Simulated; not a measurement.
# HfH2 (singlet): wB97M-V, B2PLYP over a scan of the distance Hf1–H2, def2-SVP, part 2 of 3

The steps go on from the part before.

## (9) wB97M-V, 3.530 Å

Input file in.yaml:

```yaml
crystal:
  periodic: [false, false, false]
  atoms:
    - {symbol: Hf, position_ang: [0.000000, 0.000000, 0.539400]}
    - {symbol: H, position_ang: [0.000000, 0.000000, -2.990600]}
    - {symbol: H, position_ang: [0.000000, 0.000000, 2.451200]}
basis:
  gaussian: {orbitals: def2-SVP}
magnetization: {spin_polarized: true, initial_magnetization: 0}
hamiltonian: {xc: {name: wB97M-V}}
output: {orbitals: {seedname: orbitals}}
```

Started as:

```
$ dft run in.yaml --threads 1 --pin off --events-out ev --progress --plain --max-ram 2393MiB
```

What it wrote, cut to the lines that bear on the results:

```text
Functional definition: wB97M-V
  name "wB97M-V"
  cite "Mardirossian & Head-Gordon, J. Chem. Phys. 144, 214110 (2016) doi:10.1063/1.4952647"
  cite "Becke, J. Chem. Phys. 107, 8554 (1997) doi:10.1063/1.475007"
  cite "Vydrov & Van Voorhis, J. Chem. Phys. 133, 244103 (2010) doi:10.1063/1.3521275"
  # Of w^i u^j: cxij and so on, Table III.
[...]
  gx(w, u) = 1 - cx + cx01*u + cx10*w
[...]
      + integral(e_c_pw_mod_opposite_spin*gos(b97_w_opposite, b97_u_opposite)) + vv10(b, c)
433 factors; their error is unknown
126 factors; integrals over basis functions are off by at most 2.3e-4 eV
[...]
mean field -1329.41190003 eV, -48.8549862183 hartree, gradient 8.4e-6 eV, S^2 1.010186; 13 other end points of the search recorded, 0 dependent functions left out
reference -1329.41195374 eV, -48.8549881921 hartree; 7, 7 occupied and 35, 35 virtual orbitals, 433 factors
Total energy: -1329.41195374 eV, -48.8549881921 hartree
```

It took 40 s on 1 thread of AMD EPYC 9R45, shared host; peak memory 0.26 GiB.

From the report: ⟨S²⟩ of the determinant 1.010 (pure singlet: 0.00). The determinant is far from a pure spin state, so its energy mixes those of several spin states (harmless only where they are near-degenerate, as at dissociation).

From 1.912 Å: +251.3 kJ/mol.

## (10) wB97M-V, 4.173 Å

Input file in.yaml:

```yaml
crystal:
  periodic: [false, false, false]
  atoms:
    - {symbol: Hf, position_ang: [0.000000, 0.000000, 0.753733]}
    - {symbol: H, position_ang: [0.000000, 0.000000, -3.419267]}
    - {symbol: H, position_ang: [0.000000, 0.000000, 2.665533]}
basis:
  gaussian: {orbitals: def2-SVP}
magnetization: {spin_polarized: true, initial_magnetization: 0}
hamiltonian: {xc: {name: wB97M-V}}
output: {orbitals: {seedname: orbitals}}
```

Same command.

What it wrote, cut to the lines that bear on the results:

```text
Functional definition: wB97M-V
  name "wB97M-V"
  cite "Mardirossian & Head-Gordon, J. Chem. Phys. 144, 214110 (2016) doi:10.1063/1.4952647"
  cite "Becke, J. Chem. Phys. 107, 8554 (1997) doi:10.1063/1.475007"
  cite "Vydrov & Van Voorhis, J. Chem. Phys. 133, 244103 (2010) doi:10.1063/1.3521275"
  # Of w^i u^j: cxij and so on, Table III.
[...]
  gx(w, u) = 1 - cx + cx01*u + cx10*w
[...]
      + integral(e_c_pw_mod_opposite_spin*gos(b97_w_opposite, b97_u_opposite)) + vv10(b, c)
433 factors; their error is unknown
126 factors; integrals over basis functions are off by at most 2.2e-4 eV
[...]
mean field -1329.37344114 eV, -48.8535728804 hartree, gradient 3.7e-6 eV, S^2 1.008023; 15 other end points of the search recorded, 0 dependent functions left out
reference -1329.37349369 eV, -48.8535748115 hartree; 7, 7 occupied and 35, 35 virtual orbitals, 433 factors
Total energy: -1329.37349369 eV, -48.8535748115 hartree
```

It took 39 s on 1 thread of AMD EPYC 9R45, shared host; peak memory 0.27 GiB.

From the report: ⟨S²⟩ of the determinant 1.008 (pure singlet: 0.00). The determinant is far from a pure spin state, so its energy mixes those of several spin states (harmless only where they are near-degenerate, as at dissociation).

From 1.912 Å: +255.0 kJ/mol.

## (11) wB97M-V, 5.073 Å

Input file in.yaml:

```yaml
crystal:
  periodic: [false, false, false]
  atoms:
    - {symbol: Hf, position_ang: [0.000000, 0.000000, 1.053733]}
    - {symbol: H, position_ang: [0.000000, 0.000000, -4.019267]}
    - {symbol: H, position_ang: [0.000000, 0.000000, 2.965533]}
basis:
  gaussian: {orbitals: def2-SVP}
magnetization: {spin_polarized: true, initial_magnetization: 0}
hamiltonian: {xc: {name: wB97M-V}}
output: {orbitals: {seedname: orbitals}}
```

Launched as before.

What it wrote, cut to the lines that bear on the results:

```text
Functional definition: wB97M-V
  name "wB97M-V"
  cite "Mardirossian & Head-Gordon, J. Chem. Phys. 144, 214110 (2016) doi:10.1063/1.4952647"
  cite "Becke, J. Chem. Phys. 107, 8554 (1997) doi:10.1063/1.475007"
  cite "Vydrov & Van Voorhis, J. Chem. Phys. 133, 244103 (2010) doi:10.1063/1.3521275"
  # Of w^i u^j: cxij and so on, Table III.
[...]
  gx(w, u) = 1 - cx + cx01*u + cx10*w
[...]
      + integral(e_c_pw_mod_opposite_spin*gos(b97_w_opposite, b97_u_opposite)) + vv10(b, c)
433 factors; their error is unknown
126 factors; integrals over basis functions are off by at most 2.3e-4 eV
[...]
mean field -1329.36870752 eV, -48.8533989228 hartree, gradient 4.5e-6 eV, S^2 1.017253; 12 other end points of the search recorded, 0 dependent functions left out
reference -1329.36876223 eV, -48.8534009335 hartree; 7, 7 occupied and 35, 35 virtual orbitals, 433 factors
Total energy: -1329.36876223 eV, -48.8534009335 hartree
```

It took 65 s on 1 thread of AMD EPYC 9R45, shared host.

From the report: ⟨S²⟩ of the determinant 1.017 (pure singlet: 0.00). The determinant is far from a pure spin state, so its energy mixes those of several spin states (harmless only where they are near-degenerate, as at dissociation).

From 1.912 Å: +255.4 kJ/mol.

## (12) wB97M-V, 6.398 Å

Input file in.yaml:

```yaml
crystal:
  periodic: [false, false, false]
  atoms:
    - {symbol: Hf, position_ang: [0.000000, 0.000000, -1.495400]}
    - {symbol: H, position_ang: [0.000000, 0.000000, 4.902600]}
    - {symbol: H, position_ang: [0.000000, 0.000000, -3.407200]}
basis:
  gaussian: {orbitals: def2-SVP}
magnetization: {spin_polarized: true, initial_magnetization: 0}
hamiltonian: {xc: {name: wB97M-V}}
output: {forces: true, orbitals: {seedname: orbitals}}
```

Launched as before.

What it wrote:

```text
Functional definition: wB97M-V
  name "wB97M-V"
  cite "Mardirossian & Head-Gordon, J. Chem. Phys. 144, 214110 (2016) doi:10.1063/1.4952647"
  cite "Becke, J. Chem. Phys. 107, 8554 (1997) doi:10.1063/1.475007"
  cite "Vydrov & Van Voorhis, J. Chem. Phys. 133, 244103 (2010) doi:10.1063/1.3521275"
  # Of w^i u^j: cxij and so on, Table III.
  parameter omega = 0.3/bohr
  parameter cx = 0.15
  parameter cx01 = 1.007
  parameter cx10 = 0.259
  parameter css00 = 0.443
  parameter css04 = -1.437
  parameter css10 = -4.535
  parameter css20 = -3.390
  parameter css43 = 4.278
  parameter cos00 = 1.000
  parameter cos10 = 1.358
  parameter cos20 = 2.924
  parameter cos21 = -8.812
  parameter cos60 = -1.390
  parameter cos61 = 9.142
  parameter b = 6.0
  parameter c = 0.01
  gx(w, u) = 1 - cx + cx01*u + cx10*w
  gss(w, u) = css00 + css04*u^4 + css10*w + css20*w^2 + css43*w^4*u^3
  gos(w, u) = cos00 + cos10*w + (cos20 + cos21*u)*w^2 + (cos60 + cos61*u)*w^6
  exchange = spin_sum(e_x_unif_sr(omega)*gx(b97_w, b97_u_x)) + cx*exact_x_sr(omega) + exact_x_lr(omega)
  correlation = spin_sum(e_c_pw_mod_same_spin*gss(b97_w, b97_u_same))
      + integral(e_c_pw_mod_opposite_spin*gos(b97_w_opposite, b97_u_opposite)) + vv10(b, c)
428 factors; integrals over basis functions are off by at most 1.3e-3 eV
126 factors; integrals over basis functions are off by at most 2.3e-4 eV
mean field evaluation 1: about -1320.9938 eV, gradient 1.7e1 eV
mean field evaluation 2: about -1308.0699 eV, gradient 3.0e1 eV
mean field evaluation 4: about -1320.7005 eV, gradient 1.7e1 eV
mean field evaluation 8: about -1326.1665 eV, gradient 2.4e0 eV
mean field evaluation 16: about -1326.4478 eV, gradient 8.2e-2 eV
mean field evaluation 32: about -1329.3621 eV, gradient 6.0e-5 eV
mean field evaluation 64: about -1329.1300 eV, gradient 1.1e0 eV
mean field evaluation 96: about -1329.2882 eV, gradient 3.1e-1 eV
mean field evaluation 128: about -1328.1788 eV, gradient 4.1e-2 eV
mean field evaluation 160: about -1329.2763 eV, gradient 5.9e-4 eV
mean field evaluation 192: about -1329.2763 eV, gradient 3.4e-4 eV
mean field evaluation 224: about -1329.3394 eV, gradient 2.1e-1 eV
mean field -1329.36214904 eV, -48.8531579031 hartree, gradient 6.5e-9 eV, S^2 1.019256; 11 other end points of the search recorded, 0 dependent functions left out
the calculation of the forces begins
reference -1329.36220364 eV, -48.8531599095 hartree; 7, 7 occupied and 35, 35 virtual orbitals, 428 factors
Total energy: -1329.36220364 eV, -48.8531599095 hartree
Atom 0 at     0.000000     0.000000    -1.495400 Å, force     0.000000    -0.000000    -0.813996 eV/Å
Atom 1 at     0.000000     0.000000     4.902600 Å, force     0.000000     0.000000    -0.003139 eV/Å
Atom 2 at     0.000000     0.000000    -3.407200 Å, force     0.000000     0.000000     0.817134 eV/Å
Dipole moment:    -0.000000     0.000000     0.368065 e Å
```

Run time: 29 s. Hardware: 1 thread of AMD EPYC 9R45, shared host; peak memory 0.26 GiB.

From the report: ⟨S²⟩ of the determinant 1.019 (pure singlet: 0.00). The determinant is far from a pure spin state, so its energy mixes those of several spin states (harmless only where they are near-degenerate, as at dissociation).

From 1.912 Å: +256.1 kJ/mol.

## (13) B2PLYP, 1.506 Å

Input file in.yaml:

```yaml
crystal:
  periodic: [false, false, false]
  atoms:
    - {symbol: Hf, position_ang: [0.000000, 0.000000, -0.135267]}
    - {symbol: H, position_ang: [0.000000, 0.000000, -1.641267]}
    - {symbol: H, position_ang: [0.000000, 0.000000, 1.776533]}
basis:
  gaussian: {orbitals: def2-SVP}
magnetization: {spin_polarized: true, initial_magnetization: 0}
hamiltonian: {xc: {name: B2PLYP}}
correlation: {electrons: outside_noble_gas}
```

Launched as before.

What it wrote, cut to the lines that bear on the results:

```text
Functional definition: B2PLYP
  name "B2PLYP"
  cite "Grimme, J. Chem. Phys. 124, 034108 (2006) doi:10.1063/1.2148954"
  cite "Becke, Phys. Rev. A 38, 3098 (1988) doi:10.1103/PhysRevA.38.3098"
  cite "Lee, Yang & Parr, Phys. Rev. B 37, 785 (1988) doi:10.1103/PhysRevB.37.785"
[...]
428 factors; integrals over basis functions are off by at most 1.3e-3 eV
[...]
mean field -1327.52214928 eV, -48.7855391591 hartree, gradient 1.7e-6 eV, S^2 0.597918; 8 other end points of the search recorded, 0 dependent functions left out
4 core orbitals not correlated: weight in the atoms' cores, before any rotation towards them, 0.997 or more for the frozen orbitals, at most 0.001 for the correlated occupied ones
reference -1327.52227335 eV, -48.7855437188 hartree; 3, 3 occupied and 35, 35 virtual orbitals, 428 factors
second order -2.24971849 eV of doubles, -0.00000000 eV of singles
Total energy: -1328.12969735 eV, -48.8078661388 hartree
```

Run time: 2.2 s. Hardware: 1 thread of AMD EPYC 9R45, shared host.

From the report: ⟨S²⟩ of the determinant 0.598 (pure singlet: 0.00). The determinant is far from a pure spin state, so its energy mixes those of several spin states (harmless only where they are near-degenerate, as at dissociation).

## (14) B2PLYP, 1.747 Å

Input file in.yaml:

```yaml
crystal:
  periodic: [false, false, false]
  atoms:
    - {symbol: Hf, position_ang: [0.000000, 0.000000, -0.054933]}
    - {symbol: H, position_ang: [0.000000, 0.000000, -1.801933]}
    - {symbol: H, position_ang: [0.000000, 0.000000, 1.856867]}
basis:
  gaussian: {orbitals: def2-SVP}
magnetization: {spin_polarized: true, initial_magnetization: 0}
hamiltonian: {xc: {name: B2PLYP}}
correlation: {electrons: outside_noble_gas}
```

Same command.

What it wrote, cut to the lines that bear on the results:

```text
Functional definition: B2PLYP
  name "B2PLYP"
  cite "Grimme, J. Chem. Phys. 124, 034108 (2006) doi:10.1063/1.2148954"
  cite "Becke, Phys. Rev. A 38, 3098 (1988) doi:10.1103/PhysRevA.38.3098"
  cite "Lee, Yang & Parr, Phys. Rev. B 37, 785 (1988) doi:10.1103/PhysRevB.37.785"
[...]
430 factors; integrals over basis functions are off by at most 1.1e-3 eV
[...]
mean field -1328.76589167 eV, -48.8312458490 hartree, gradient 4.7e-7 eV, S^2 0.693458; 8 other end points of the search recorded, 0 dependent functions left out
4 core orbitals not correlated: weight in the atoms' cores, before any rotation towards them, 0.999 or more for the frozen orbitals, at most 0.000 for the correlated occupied ones
reference -1328.76601965 eV, -48.8312505523 hartree; 3, 3 occupied and 35, 35 virtual orbitals, 430 factors
second order -2.18520996 eV of doubles, -0.00000000 eV of singles
Total energy: -1329.35602634 eV, -48.8529328982 hartree
```

Run time: 2.2 s. Hardware: 1 thread of AMD EPYC 9R45, shared host.

From the report: ⟨S²⟩ of the determinant 0.693 (pure singlet: 0.00). The determinant is far from a pure spin state, so its energy mixes those of several spin states (harmless only where they are near-degenerate, as at dissociation).

## (15) B2PLYP, 1.912 Å

Input file in.yaml:

```yaml
crystal:
  periodic: [false, false, false]
  atoms:
    - {symbol: Hf, position_ang: [0.000000, 0.000000, 0.000000]}
    - {symbol: H, position_ang: [0.000000, 0.000000, -1.911800]}
    - {symbol: H, position_ang: [0.000000, 0.000000, 1.911800]}
basis:
  gaussian: {orbitals: def2-SVP}
magnetization: {spin_polarized: true, initial_magnetization: 0}
hamiltonian: {xc: {name: B2PLYP}}
correlation: {electrons: outside_noble_gas}
```

Same command.

What it wrote, cut to the lines that bear on the results:

```text
Functional definition: B2PLYP
  name "B2PLYP"
  cite "Grimme, J. Chem. Phys. 124, 034108 (2006) doi:10.1063/1.2148954"
  cite "Becke, Phys. Rev. A 38, 3098 (1988) doi:10.1103/PhysRevA.38.3098"
  cite "Lee, Yang & Parr, Phys. Rev. B 37, 785 (1988) doi:10.1103/PhysRevB.37.785"
[...]
430 factors; integrals over basis functions are off by at most 1.2e-3 eV
[...]
mean field -1328.97021416 eV, -48.8387545621 hartree, gradient 8.8e-6 eV, S^2 0.737539; 8 other end points of the search recorded, 0 dependent functions left out
4 core orbitals not correlated: weight in the atoms' cores, before any rotation towards them, 0.999 or more for the frozen orbitals, at most 0.000 for the correlated occupied ones
reference -1328.97034389 eV, -48.8387593293 hartree; 3, 3 occupied and 35, 35 virtual orbitals, 430 factors
second order -2.15275703 eV of doubles, -0.00000000 eV of singles
Total energy: -1329.55158828 eV, -48.8601196670 hartree
```

Wall time 1.9 s (1 thread of AMD EPYC 9R45, shared host).

From the report: ⟨S²⟩ of the determinant 0.738 (pure singlet: 0.00). The determinant is far from a pure spin state, so its energy mixes those of several spin states (harmless only where they are near-degenerate, as at dissociation).

(Part 2 of 3 ends here.)
